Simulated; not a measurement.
# CH4SeSi: inputs that go wrong

Aim: try 3 inputs for CH4SeSi as typed, read how each ends, and find what has to change.

Program: an electronic-structure code, Gaussian basis. Level of theory: the settings change from run to run. These are calculated values, not measurements.

### 1 The relaxed structure

The structure was relaxed beforehand with PBE0-D4 in a triple-zeta def2 set.

7 atoms, charge 0, spin multiplicity 1.

Atoms are counted from 1 here; the program's logs count them from 0.

Bond lengths: Si1–C2 1.871 Å, Si1–H4 1.489 Å, Si1–H5 1.489 Å, Si1–H6 1.480 Å, C2–Se3 1.754 Å, C2–H7 1.091 Å. Angles: C2–Si1–H4 108.8°, C2–Si1–H5 108.7°, C2–Si1–H6 109.8°, H4–Si1–H5 107.9°, H4–Si1–H6 110.8°, H5–Si1–H6 110.7°, Si1–C2–Se3 124.0°, Si1–C2–H7 118.4°, Se3–C2–H7 117.5°.

### 2 Attempt 1

in.yaml reads:

```yaml
crystal:
  periodic: [false, false, false]
  atoms:
    - {symbol: Si, position_ang: [-0.611631, 0.482446, -0.177415]}
    - {symbol: C, position_ang: [0.811455, -0.703071, 0.087777]}
    - {symbol: Se, position_ang: [1.692647, -0.857231, 1.596302]}
    - {symbol: H, position_ang: [-1.813488, -0.294686, -0.586673]}
    - {symbol: H, position_ang: [-0.262665, 1.407219, -1.290507]}
    - {symbol: H, position_ang: [-0.874107, 1.237278, 1.068166]}
    - {symbol: H, position_ang: [1.118988, -1.340056, -0.743452]}
basis:
  gaussian: {orbitals: pcseg-2, point_charges: [{charge: 0.50, position_ang: [6.406, -0.549, 0.996]}]}
total_charge: 4
hamiltonian: {xc: {name: PBE0}}
```

Run with:

```
> dft run in.yaml --threads 2 --pin off --events-out ev --progress --plain --max-ram 4352MiB
```

The log of the run:

```text
Functional definition: PBE0
  name "PBE0"
  cite "Adamo & Barone, J. Chem. Phys. 110, 6158 (1999) doi:10.1063/1.478522"
  cite "Perdew, Burke & Ernzerhof, Phys. Rev. Lett. 77, 3865 (1996) doi:10.1103/PhysRevLett.77.3865"
  parent pbe
  parameter a = 0.25
  parameter kappa = 0.804
  parameter beta = 0.06672455060314922
  exchange = (1 - a)*pbe_x(kappa = kappa, mu = beta*pi^2/3) + a*exact_x
  correlation = pbe_c(beta = beta)
1064 factors; their error is unknown
mean field evaluation 1: about -74186.8449 eV, gradient 1.4e2 eV
mean field evaluation 2: about -74067.5283 eV, gradient 1.7e2 eV
mean field evaluation 4: about -74194.6109 eV, gradient 7.8e1 eV
mean field evaluation 8: about -74234.1078 eV, gradient 9.8e0 eV
mean field evaluation 16: about -74234.7360 eV, gradient 1.8e-1 eV
mean field evaluation 32: about -74234.2729 eV, gradient 1.1e1 eV
mean field -74235.01540949 eV, -2728.0864979981 hartree, gradient 2.1e-5 eV, S^2 0.000000; 1 other end points of the search recorded, 0 dependent functions left out
reference -74235.01543582 eV, -2728.0864989658 hartree; 27, 27 occupied and 136, 136 virtual orbitals, 1064 factors
Total energy: -74235.01543582 eV, -2728.0864989658 hartree
```

It took 8 s on 2 threads of Intel Xeon at 2.70GHz, shared host.

What is wrong: The run converged, but a converged run isn't a right one. The charge is far from anything that the molecule holds. It asks for charge +4; the species has 0. Its energy belongs to another ion. To mend it, type the charge that the molecule really has, and remove the point charge.

### 3 Attempt 2

in.yaml reads:

```yaml
crystal:
  periodic: [false, false, false]
  atoms:
    - {symbol: Si, position_ang: [-0.569083, 0.479994, -0.175304]}
    - {symbol: C, position_ang: [0.853603, -0.719526, 0.074570]}
    - {symbol: Se, position_ang: [1.706744, -0.868934, 1.617124]}
    - {symbol: H, position_ang: [-1.813706, -0.317036, -0.517149]}
    - {symbol: H, position_ang: [-0.224270, 1.416230, -1.286982]}
    - {symbol: H, position_ang: [-0.874016, 1.182726, 1.082209]}
    - {symbol: H, position_ang: [1.145148, -1.328805, -0.757740]}
basis:
  gaussian: {orbitals: def2-mTZVP, fitting: {mean_field: def2-universal-jkfit}}
magnetization: {spin_polarized: true, initial_magnetization: 1}
hamiltonian: {xc: {name: HSE06}, dispersion: d4}
```

The command is unchanged.

The log of the run:

```text
Error: a molecule whose nuclei and cores have a total charge of 58 cannot have a net charge of 0 together with 1 unpaired electrons
```

It took 0.05 s on 2 threads of Intel Xeon at 2.70GHz, shared host.

Diagnosis: Refused before any calculation. The number of unpaired electrons doesn't fit the electron count. Its coordinates are also moved off the relaxed structure. Fix: make charge and initial_magnetization agree: an even electron count takes an even number of unpaired electrons.

### 4 Attempt 3

in.yaml reads:

```yaml
crystal:
  periodic: [false, false, false]
  atoms:
    - {symbol: Si, position_ang: [-0.611631, 0.482446, -0.177415]}
    - {symbol: C, position_ang: [0.811455, -0.703071, 0.087777]}
    - {symbol: Se, position_ang: [1.692647, -0.857231, 1.596302]}
    - {symbol: H, position_ang: [-0.212665, 1.457219, -1.240507]}
    - {symbol: H, position_ang: [-0.262665, 1.407219, -1.290507]}
    - {symbol: H, position_ang: [-0.874107, 1.237278, 1.068166]}
    - {symbol: H, position_ang: [1.118988, -1.340056, -0.743452]}
basis:
  gaussian: {orbitals: def2-SVPD}
hamiltonian: {xc: {name: HSE06}, dispersion: d3bjatm}
```

The command is unchanged.

The log of the run, cut to the lines that bear on the results:

```text
Functional definition: HSE06
  name "HSE06"
  cite "Heyd, Scuseria & Ernzerhof, J. Chem. Phys. 118, 8207 (2003) doi:10.1063/1.1564060"
  cite "Krukau, Vydrov, Izmaylov & Scuseria, J. Chem. Phys. 125, 224106 (2006) doi:10.1063/1.2404663"
  cite "Heyd & Scuseria, J. Chem. Phys. 120, 7274 (2004) doi:10.1063/1.1668634"
  cite "Ernzerhof & Perdew, J. Chem. Phys. 109, 3313 (1998) doi:10.1063/1.476928"
  cite "Perdew, Burke & Ernzerhof, Phys. Rev. Lett. 77, 3865 (1996) doi:10.1103/PhysRevLett.77.3865"
  parent pbe
[...]
  # The whole range is PBE's own exchange, as in plane waves. The composition of these papers is wPBEh.
[...]
1144 factors; their error is unknown
125 factors; integrals over basis functions are off by at most 2.5e-6 eV
[...]
mean field -74175.41383282 eV, -2725.8961804547 hartree, gradient 7.7e-5 eV, S^2 0.000000; 0 other end points of the search recorded, 0 dependent functions left out
reference -74175.41389185 eV, -2725.8961826240 hartree; 29, 29 occupied and 88, 88 virtual orbitals, 1144 factors
Total energy: -74175.52727361 eV, -2725.9003493268 hartree
```

Run time: 3.3 s. Hardware: 2 threads of Intel Xeon at 2.70GHz, shared host.

What is wrong: It ended without an error, which proves nothing about the input. One atom was put on top of another. The shortest distance is 0.09 Å (H4–H5), against 1.09 Å in the relaxed molecule. Its energy is no property of the relaxed molecule. Cure: restore the atom's position.

### 5 Summary

| attempt | level | ended | cause | time |
| --- | --- | --- | --- | --- |
| 1 | PBE0/pcseg-2 | converged | the charge is far from anything that the molecule holds | 8 s |
| 2 | HSE06/def2-mTZVP | refused | the number of unpaired electrons doesn't fit the electron count | 0.05 s |
| 3 | HSE06/def2-SVPD | converged | one atom was put on top of another | 3.3 s |

In words: 2 converged, 1 refused. A refusal costs next to no computing time. The dangerous case is the input that converges on a wrong geometry, charge, spin, basis or grid: often only a look at the input shows it.
